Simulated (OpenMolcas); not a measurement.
**Ho³⁺ among point charges: CASSCF levels and susceptibility**

How does a field of 8 point charges split the states of Ho³⁺, and what χT follows?

Method: state-averaged CASSCF, spin-orbit coupling by RASSI with atomic mean-field integrals. Code: OpenMolcas 26.06.

### Step 1. The system

| Item | Value |
| --- | --- |
| Species | Ho³⁺ (holmium, Z = 67, 64 electrons) |
| Basis | ANO-RCC-VDZP [7s6p4d2f1g], 68 functions |
| Scalar Hamiltonian | DKH2, point nucleus |
| Inactive shells | 1s 2s 2p 3s 3p 3d 4s 4p 4d 5s 5p |
| Active space | 10 electrons in 7 orbitals (4f) |
| Some configurations of this space | 4f10 |
| Orbitals | optimised for the highest spin of each parity, averaged over all roots |

Outer shells as boxes (Hund's rule):

4f10
```
4f [↑↓][↑↓][↑↓][↑ ][↑ ][↑ ][↑ ]
```

The ion sits among 8 point charges of -1 e arranged as a square antiprism (D4d), 2.37 Å from the ion, with a polar angle of 67.6° against the regular 57.3°.

Each step is its own input file, run in one work folder so that later steps find the files of earlier ones. Labels, J, g values, rates, χT and fits are worked out afterwards by a script from the matrices that RASSI stores.

### Step 2. GATEWAY and SEWARD: basis and integrals

The input, a.inp:

```
&GATEWAY
Coord
1

Ho 0.0 0.0 0.0
Basis=ANO-RCC-VDZP
Group=NoSym
NoMove
AngMom=0.0 0.0 0.0
AMFI
XField
8 Angstrom 0
2.024585 0.838610 0.902601 -1.000000
-0.838610 2.024585 0.902601 -1.000000
-2.024585 -0.838610 0.902601 -1.000000
0.838610 -2.024585 0.902601 -1.000000
2.024585 -0.838610 -0.902601 -1.000000
0.838610 2.024585 -0.902601 -1.000000
-2.024585 0.838610 -0.902601 -1.000000
-0.838610 -2.024585 -0.902601 -1.000000
&SEWARD
```

Started as:

```
$ OMP_NUM_THREADS=1 MOLCAS_MEM=2252 MOLCAS_PROJECT=a pymolcas a.inp > a.log
```

Standard output:

```text
Basis set label: HO.ANO-RCC...7S6P4D2F1G.

      Electronic valence basis set:
      ------------------
      Associated Effective Charge  67.000000 au
      Associated Actual Charge     67.000000 au
      Nuclear Model: Point charge

      Shell  nPrim  nBasis  Cartesian Spherical Contaminant
         s      25       7        X
         p      22       6        X
         d      15       4                 X
         f      11       2                 X
         g       4       1                 X
                  Relativistic Douglas-Kroll-Hess integrals:
                    - DKH order of Hamiltonian: 2
                    - DKH order of Properties : 0
                  Atomic mean-field integrals
```

### Step 3. Reference wave functions, quintets, 35 roots

The input, a.inp:

```
&RASSCF
FileOrb=start.orb
Symmetry=1
Spin=5
nActEl=10 0 0
Inactive=27
Ras2=7
CIRoot=35 35 1
SDav=35
CIMx=300
Iter=120 100
PrWF=0.3
OrbListing=Nothing
MaxOrb=0
>>> COPY $Project.JobIph JOB001
```

start.orb holds the contracted functions of the basis, ordered by shell, or the orbitals of the step before.

Standard output, shortened:

```text
[...]
      Number of active orbitals                  7
[...]
      Spin quantum number                      2.0
[...]
      Active orbitals                            7
[...]
      Number of CSFs                            35
      Number of root(s) required                35
[...]
      Convergence after 10 iterations
[...]
      Natural orbitals and occupation numbers for root  1
      sym 1:   1.165299   1.794170   1.259095   1.678521   1.165299   1.678520   1.259095
      Natural orbitals and occupation numbers for root  2
      sym 1:   1.213036   1.786964   1.586606   1.378254   1.587277   1.412723   1.035141
      Natural orbitals and occupation numbers for root  3
      sym 1:   1.213036   1.586606   1.412723   1.587277   1.035141   1.786964   1.378254
::    RASSCF root number  1 Total energy: -12608.92586419
::    RASSCF root number  2 Total energy: -12608.92582517
::    RASSCF root number  3 Total energy: -12608.92582517
[...]
::    RASSCF root number 27 Total energy: -12608.79691560
::    RASSCF root number 28 Total energy: -12608.79691560
::    RASSCF root number 29 Total energy: -12608.79668995
::    RASSCF root number 30 Total energy: -12608.79668995
```

### Step 4. Reference wave functions, triplets, 162 roots

The input, a.inp:

```
&RASSCF
FileOrb=start.orb
Symmetry=1
Spin=3
nActEl=10 0 0
Inactive=27
Ras2=7
CIRoot=162 162 1
SDav=210
CIMx=300
Iter=120 100
PrWF=0.3
OrbListing=Nothing
MaxOrb=0
CIOnly
>>> COPY $Project.JobIph JOB002
```

Started as:

```
$ OMP_NUM_THREADS=1 MOLCAS_MEM=2252 MOLCAS_PROJECT=a pymolcas a.inp > a.log
```

Standard output, shortened:

```text
[...]
      Number of active orbitals                  7
[...]
      Spin quantum number                      1.0
[...]
      Active orbitals                            7
[...]
      Number of CSFs                           210
      Number of root(s) required               162
[...]
      Natural orbitals and occupation numbers for root  1
      sym 1:   1.392477   1.392465   1.483316   1.409991   1.483316   1.419217   1.419217
      Natural orbitals and occupation numbers for root  2
      sym 1:   1.392465   1.392477   1.483316   1.409991   1.483316   1.419217   1.419217
      Natural orbitals and occupation numbers for root  3
      sym 1:   1.395629   1.517125   1.395629   1.449799   1.395985   1.449847   1.395985
::    RASSCF root number  1 Total energy: -12608.82857185
::    RASSCF root number  2 Total energy: -12608.82857185
::    RASSCF root number  3 Total energy: -12608.82843004
[...]
::    RASSCF root number 27 Total energy: -12608.79249810
::    RASSCF root number 28 Total energy: -12608.79249810
::    RASSCF root number 29 Total energy: -12608.79208564
::    RASSCF root number 30 Total energy: -12608.79203543
```

CIOnly: the orbitals of an earlier block are kept, and only the CI is solved.

### Step 5. CASSCF: singlets, 162 roots

The input, a.inp:

```
&RASSCF
FileOrb=start.orb
Symmetry=1
Spin=1
nActEl=10 0 0
Inactive=27
Ras2=7
CIRoot=162 162 1
SDav=196
CIMx=300
Iter=120 100
PrWF=0.3
OrbListing=Nothing
MaxOrb=0
CIOnly
>>> COPY $Project.JobIph JOB003
```

Started as:

```
$ OMP_NUM_THREADS=1 MOLCAS_MEM=2252 MOLCAS_PROJECT=a pymolcas a.inp > a.log
```

Standard output, shortened:

```text
[...]
      Number of active orbitals                  7
[...]
      Spin quantum number                      0.0
[...]
      Active orbitals                            7
[...]
      Number of CSFs                           196
      Number of root(s) required               162
[...]
      Natural orbitals and occupation numbers for root  1
      sym 1:   1.217717   1.859188   1.358530   1.358530   1.494160   1.494160   1.217717
      Natural orbitals and occupation numbers for root  2
      sym 1:   1.217717   1.859188   1.358530   1.358530   1.494160   1.494160   1.217717
      Natural orbitals and occupation numbers for root  3
      sym 1:   1.312844   1.114762   1.811963   1.317794   1.811963   1.317794   1.312880
::    RASSCF root number  1 Total energy: -12608.77221733
::    RASSCF root number  2 Total energy: -12608.77221733
::    RASSCF root number  3 Total energy: -12608.77123355
[...]
::    RASSCF root number 27 Total energy: -12608.73908400
::    RASSCF root number 28 Total energy: -12608.73748308
::    RASSCF root number 29 Total energy: -12608.73748308
::    RASSCF root number 30 Total energy: -12608.73506127
```

CIOnly: the orbitals of an earlier block are kept, and only the CI is solved.

### Step 6. State interaction with spin-orbit coupling

The input, a.inp:

```
&RASSI
NrOfJobIphs=3 30 101 31
1 2 3 4 5 6 7 8 9 10 11 12 13 14 15 16 17 18 19 20 21 22 23 24 25 26 27
28 29 30
1 2 3 4 5 6 7 8 9 10 11 12 13 14 15 16 17 18 19 20 21 22 23 24 25 26 27
28 29 30 31 32 33 34 35 36 37 38 39 40 41 42 43 44 45 46 47 48 49 50 51
52 53 54 55 56 57 58 59 60 61 62 63 64 65 66 67 68 69 70 71 72 73 74 75
76 77 78 79 80 81 82 83 84 85 86 87 88 89 90 91 92 93 94 95 96 97 98 99
100 101
1 2 3 4 5 6 7 8 9 10 11 12 13 14 15 16 17 18 19 20 21 22 23 24 25 26 27
28 29 30 31
IphNames
JOB001
JOB002
JOB003
EJob
SpinOrbit
DIPRint=1.0
SOCoupling=1000.0
Subsets=2
Property=9
'ANGMOM' 1 'ANGMOM' 2 'ANGMOM' 3 'MLTPL  1' 1 'MLTPL  1' 2 'MLTPL  1' 3
'AMFI' 1 'AMFI' 2 'AMFI' 3
SOProperty=3
'ANGMOM' 1 'ANGMOM' 2 'ANGMOM' 3
```

Standard output:

```text
SPIN-FREE ENERGIES:
  (Shifted by EMIN (a.u.) =     -12608.9258641882)

 SF State       Relative EMIN(au)   Rel lowest level(eV)    D:o, cm**(-1)      L_eff

     1             0.0000000000        0.0000000000              0.0000         6.0
     2             0.0000390201        0.0010617901              8.5639         6.0
     3             0.0000390201        0.0010617901              8.5639         6.0
     4             0.0002054545        0.0055907020             45.0921         6.0
     5             0.0002054545        0.0055907020             45.0921         6.0
     6             0.0006166663        0.0167803438            135.3426         6.0
     7             0.0006166663        0.0167803438            135.3426         6.0
     8             0.0013675868        0.0372139328            300.1506         6.0
     9             0.0013677178        0.0372174980            300.1794         6.0
    10             0.0023901673        0.0650397667            524.5811         6.0
    11             0.0023901673        0.0650397667            524.5811         6.0
    12             0.0032730178        0.0890633513            718.3444         6.0
    13             0.0032730178        0.0890633513            718.3444         6.0
    14             0.0789896164        2.1494169616          17336.2169         3.0
    15             0.0789896164        2.1494169616          17336.2169         3.0
    16             0.0816982840        2.2231235618          17930.7008         3.0
    17             0.0816982848        2.2231235837          17930.7009         3.0
    18             0.0820087917        2.2315729053          17998.8493         0.0
    19             0.0838373252        2.2813298381          18400.1660         3.0
    20             0.0838373252        2.2813298381          18400.1660         3.0
    21             0.0844897990        2.2990845551          18543.3675         3.0
    31             0.0972923344        2.6474592892          21353.1992         7.0
    32             0.0972923344        2.6474592892          21353.1992         7.0
    33             0.0974341477        2.6513182276          21384.3237         7.0
    34             0.0974341477        2.6513182276          21384.3237         7.0
    35             0.0975300044        2.6539266206          21405.3618         7.0
    36             0.0975300044        2.6539266206          21405.3618         7.0
    37             0.0976227601        2.6564506315          21425.7193         7.0
    38             0.0976230911        2.6564596379          21425.7919         7.0
    39             0.0977193835        2.6590798874          21446.9257         7.0
    40             0.0977193835        2.6590798874          21446.9257         7.0
    41             0.0978097006        2.6615375408          21466.7480         7.0
    42             0.0978097006        2.6615375408          21466.7480         7.0
    43             0.0978751119        2.6633174725          21481.1041         7.0
    44             0.0978751119        2.6633174725          21481.1041         7.0
    45             0.0978990051        2.6639676399          21486.3480         7.0
    46             0.1230424737        3.3481562773          27004.7016         5.0
    47             0.1231184934        3.3502248774          27021.3859         5.0
    48             0.1231184934        3.3502248774          27021.3859         5.0
    49             0.1233955806        3.3577648038          27082.1996         5.0
Eigenvalues of complex Hamiltonian:
   -----------------------------------
  (Shifted by EMIN (a.u.) =     -12608.9258641882)

 SO State       Relative EMIN(au)   Rel lowest level(eV)    D:o, cm**(-1)     J-value

     1            -0.0367697470        0.0000000000              0.0000         8.0
     2            -0.0367422265        0.0007488707              6.0400         7.9
     3            -0.0367422265        0.0007488707              6.0400         7.9
     4            -0.0366502148        0.0032526360             26.2343         7.8
     5            -0.0366502146        0.0032526410             26.2343         7.8
     6            -0.0364683728        0.0082008087             66.1440         7.5
     7            -0.0364683728        0.0082008086             66.1440         7.5
     8            -0.0361641711        0.0164785591            132.9085         7.0
     9            -0.0361641278        0.0164797363            132.9180         7.0
    10            -0.0357118917        0.0287857083            232.1724         6.4
    11            -0.0357118917        0.0287857083            232.1724         6.4
    12            -0.0351139410        0.0450567754            363.4074         5.5
    13            -0.0351139410        0.0450567754            363.4074         5.5
    14            -0.0344319697        0.0636141615            513.0828         4.3
    15            -0.0344319697        0.0636141615            513.0828         4.3
    16            -0.0338264119        0.0800922275            645.9874         2.4
    17            -0.0338264119        0.0800922275            645.9874         2.4
    18            -0.0130864222        0.6444560966           5197.8890         7.0
    19            -0.0130358332        0.6458326954           5208.9920         6.9
    20            -0.0130358332        0.6458326954           5208.9920         6.9
    21            -0.0128821803        0.6500138042           5242.7149         6.7
    22            -0.0128821800        0.6500138118           5242.7150         6.7
    23            -0.0126192552        0.6571683602           5300.4203         6.4
    24            -0.0126192552        0.6571683601           5300.4203         6.4
    25            -0.0122359617        0.6675983073           5384.5435         5.8
    26            -0.0122359187        0.6675994772           5384.5529         5.8
    27            -0.0117191002        0.6816628242           5497.9815         5.1
    28            -0.0117191002        0.6816628242           5497.9815         5.1
    29            -0.0110675322        0.6993928938           5640.9841         4.0
    30            -0.0110675322        0.6993928938           5640.9841         4.0
    31            -0.0103260410        0.7195698979           5803.7226         2.2
    32            -0.0103260410        0.7195698979           5803.7226         2.2
    33             0.0040576287        1.1109694878           8960.5732         6.0
    34             0.0041336592        1.1130383840           8977.2600         5.9
    35             0.0041336592        1.1130383839           8977.2600         5.9
    36             0.0043548910        1.1190584082           9025.8148         5.7
    37             0.0043548911        1.1190584116           9025.8148         5.7
    38             0.0047103265        1.1287303013           9103.8238         5.3
    39             0.0047103265        1.1287303013           9103.8238         5.3
    40             0.0052048663        1.1421874135           9212.3628         4.6
    41             0.0052049545        1.1421898155           9212.3821         4.6
Weights of the five most important spin-orbit-free states for each spin-orbit state.

 SO State  Total energy (au)           Spin-free states, spin, and weights
 -------------------------------------------------------------------------------------------------------
    1        -0.036770       1 2.0  0.4088    3 2.0  0.2321    2 2.0  0.2321    4 2.0  0.0355    5 2.0  0.0355
    2        -0.036742       1 2.0  0.3071    2 2.0  0.2314    3 2.0  0.2273    4 2.0  0.0804    5 2.0  0.0804
    3        -0.036742       1 2.0  0.3071    3 2.0  0.2314    2 2.0  0.2273    4 2.0  0.0804    5 2.0  0.0804
    4        -0.036650       4 2.0  0.3486    2 2.0  0.1891    3 2.0  0.1891    1 2.0  0.1104    6 2.0  0.0497
    5        -0.036650       5 2.0  0.3486    2 2.0  0.1891    3 2.0  0.1891    1 2.0  0.1104    7 2.0  0.0497
    6        -0.036468       5 2.0  0.2170    4 2.0  0.2170    7 2.0  0.1581    6 2.0  0.1204    2 2.0  0.0882
    7        -0.036468       5 2.0  0.2170    4 2.0  0.2170    6 2.0  0.1581    7 2.0  0.1204    3 2.0  0.0882
    8        -0.036164       6 2.0  0.2296    7 2.0  0.2296    8 2.0  0.1936    4 2.0  0.1343    5 2.0  0.1343
    9        -0.036164       7 2.0  0.2296    6 2.0  0.2296    9 2.0  0.1936    5 2.0  0.1343    4 2.0  0.1343
   10        -0.035712       9 2.0  0.2189    8 2.0  0.2189    7 2.0  0.1951    6 2.0  0.1951   10 2.0  0.0585
   11        -0.035712       9 2.0  0.2189    8 2.0  0.2189    6 2.0  0.1951    7 2.0  0.1951   11 2.0  0.0585
   12        -0.035114       8 2.0  0.2704    9 2.0  0.2704   11 2.0  0.1801   10 2.0  0.1801   36 1.0  0.0215
```

Time for these steps: 79 s (1 thread, shared host).

States without spin-orbit coupling:

| state | degeneracy | E (cm-1) | free-ion L (%) |
| --- | --- | --- | --- |
| quintet | 1 | 0 | I (100) |
| quintet | 2 | 9 | I (100) |
| quintet | 2 | 45 | I (100) |
| quintet | 2 | 135 | I (100) |
| quintet | 2 | 300 | I (100) |
| quintet | 2 | 525 | I (100) |
| quintet | 2 | 718 | I (100) |
| quintet | 2 | 17336 | F (99) |
| quintet | 2 | 17931 | F (99) |
| quintet | 1 | 17999 | S (100) |
| quintet | 2 | 18400 | F (100) |
| quintet | 1 | 18543 | F (100) |
| triplet | 2 | 21353 | K (100) |
| triplet | 2 | 21384 | K (100) |
| triplet | 2 | 21405 | K (100) |
| triplet | 2 | 21426 | K (100) |
| triplet | 2 | 21447 | K (100) |
| triplet | 2 | 21467 | K (100) |
| triplet | 2 | 21481 | K (100) |
| triplet | 1 | 21486 | K (100) |
| triplet | 1 | 27005 | H (100) |
| triplet | 2 | 27021 | H (99) |
| triplet | 2 | 27082 | H (98) |
| triplet | 2 | 27218 | H (97) |

With spin-orbit coupling:

```json
{"E (cm-1)": "0.0", "Degeneracy": "1", "2S+1": "5", "J": "8.00", "abs mJ (%)": "0 (100)", "g": ""}
{"E (cm-1)": "6.0", "Degeneracy": "2", "2S+1": "5", "J": "8.00", "abs mJ (%)": "1 (100)", "g": "0.00 0.00 2.50"}
{"E (cm-1)": "26.2", "Degeneracy": "2", "2S+1": "5", "J": "8.00", "abs mJ (%)": "2 (100)", "g": "0.00 0.00 5.00"}
{"E (cm-1)": "66.1", "Degeneracy": "2", "2S+1": "5", "J": "8.00", "abs mJ (%)": "3 (100)", "g": "0.00 0.00 7.51"}
{"E (cm-1)": "132.9", "Degeneracy": "2", "2S+1": "5", "J": "8.00", "abs mJ (%)": "4 (100)", "g": "0.00 0.00 10.01"}
{"E (cm-1)": "232.2", "Degeneracy": "2", "2S+1": "5", "J": "8.00", "abs mJ (%)": "5 (100)", "g": "0.00 0.00 12.50"}
{"E (cm-1)": "363.4", "Degeneracy": "2", "2S+1": "5", "J": "8.00", "abs mJ (%)": "6 (100)", "g": "0.00 0.00 14.98"}
{"E (cm-1)": "513.1", "Degeneracy": "2", "2S+1": "5", "J": "8.00", "abs mJ (%)": "7 (100)", "g": "0.00 0.00 17.43"}
{"E (cm-1)": "646.0", "Degeneracy": "2", "2S+1": "5", "J": "8.00", "abs mJ (%)": "8 (100)", "g": "0.00 0.00 19.89"}
{"E (cm-1)": "5198", "Degeneracy": "1", "2S+1": "5", "J": "7.00", "abs mJ (%)": "0 (100)", "g": ""}
{"E (cm-1)": "5209", "Degeneracy": "2", "2S+1": "5", "J": "7.00", "abs mJ (%)": "1 (100)", "g": "0.00 0.00 2.38"}
{"E (cm-1)": "5243", "Degeneracy": "2", "2S+1": "5", "J": "7.00", "abs mJ (%)": "2 (100)", "g": "0.00 0.00 4.75"}
{"E (cm-1)": "5300", "Degeneracy": "2", "2S+1": "5", "J": "7.00", "abs mJ (%)": "3 (100)", "g": "0.00 0.00 7.13"}
{"E (cm-1)": "5385", "Degeneracy": "2", "2S+1": "5", "J": "7.00", "abs mJ (%)": "4 (100)", "g": "0.00 0.00 9.49"}
{"E (cm-1)": "5498", "Degeneracy": "2", "2S+1": "5", "J": "7.00", "abs mJ (%)": "5 (100)", "g": "0.00 0.00 11.82"}
{"E (cm-1)": "5641", "Degeneracy": "2", "2S+1": "5", "J": "7.00", "abs mJ (%)": "6 (100)", "g": "0.00 0.00 14.12"}
{"E (cm-1)": "5804", "Degeneracy": "2", "2S+1": "5", "J": "7.00", "abs mJ (%)": "7 (100)", "g": "0.00 0.00 16.42"}
{"E (cm-1)": "8961", "Degeneracy": "1", "2S+1": "5", "J": "6.00", "abs mJ (%)": "0 (100)", "g": ""}
{"E (cm-1)": "8977", "Degeneracy": "2", "2S+1": "5", "J": "6.00", "abs mJ (%)": "1 (100)", "g": "0.00 0.00 2.19"}
{"E (cm-1)": "9026", "Degeneracy": "2", "2S+1": "5", "J": "6.00", "abs mJ (%)": "2 (100)", "g": "0.00 0.00 4.37"}
{"E (cm-1)": "9104", "Degeneracy": "2", "2S+1": "5", "J": "6.00", "abs mJ (%)": "3 (100)", "g": "0.00 0.00 6.55"}
{"E (cm-1)": "9212", "Degeneracy": "2", "2S+1": "5", "J": "6.00", "abs mJ (%)": "4 (100)", "g": "0.00 0.00 8.67"}
{"E (cm-1)": "9359", "Degeneracy": "2", "2S+1": "5", "J": "6.00", "abs mJ (%)": "5 (100)", "g": "0.00 0.00 10.73"}
{"E (cm-1)": "9551", "Degeneracy": "2", "2S+1": "5", "J": "6.00", "abs mJ (%)": "6 (100)", "g": "0.00 0.00 12.79"}
```

The table of states holds 24 of 89 computed; the rest, higher up, is left out. Principal g values are given for doublets only; a zero marks a field direction without first-order Zeeman splitting.

Powder χT (cm³ K/mol): 6.19 at 2 K, 10.41 at 5 K, 11.99 at 10 K, 12.87 at 20 K, 13.46 at 50 K, 13.68 at 100 K, 13.77 at 150 K, 13.82 at 200 K, 13.85 at 250 K, 13.87 at 300 K.

Stevens parameters of the J = 8 multiplet, 646 cm⁻¹ wide (cm⁻¹): B20 = 3.486e+00, B40 = 2.661e-04, B60 = -8.158e-06.

Orbitals of the lowest block (energies include the constant potential of the surroundings):

| shell | space | energy (hartree) | mean occupation | ⟨r²⟩ (bohr²) |
| --- | --- | --- | --- | --- |
| 1s | inactive | -2050.5848 | 2.000 | 0.000555 |
| 2s | inactive | -347.3390 | 2.000 | 0.00908 |
| 2p | inactive | -308.3139 | 6.000 | 0.00737 |
| 3s | inactive | -79.1484 | 2.000 | 0.0600 |
| 3p | inactive | -66.9074 | 6.000 | 0.0602 |
| 3d | inactive | -50.9545 | 10.000 | 0.0506 |
| 4s | inactive | -16.1552 | 2.000 | 0.304 |
| 4p | inactive | -12.0097 | 6.000 | 0.343 |
| 4d | inactive | -6.2038 | 10.000 | 0.413 |
| 4f | RAS2 |  | 10.000 | 0.763 |
| 5s | inactive | -1.5883 | 2.000 | 1.84 |
| 5p | inactive | -0.4732 | 6.000 | 2.45 |

### Step 7. What came out

| quantity | value |
| --- | --- |
| method | CASSCF |
| spin-free ground state | quintet, 1-fold in its orbital part |
| first state of the same spin within the active space | quintet at 8.56 cm⁻¹ |
| lowest level | 1-fold |
| next level | 6.0 cm⁻¹ |
| χT at 300 K | 13.87 cm³ K/mol |
| effective moment at 300 K | 10.53 μB |

In words: The spin-free ground state (quintet) comes to 100 % from free-ion I terms and keeps the highest spin of the shell. The triplets, singlets rest on orbitals optimised for another spin in at least one step, which raises them against the optimised states. Not all states of the active space went into the spin-orbit step. High states of lower spin are left out of the spin-orbit mixing, and CASSCF puts spin-flip levels too high. This is an electrostatic model: the charges have no orbitals.

The OpenMolcas run behind this needed 79 s on one thread (processor not recorded).
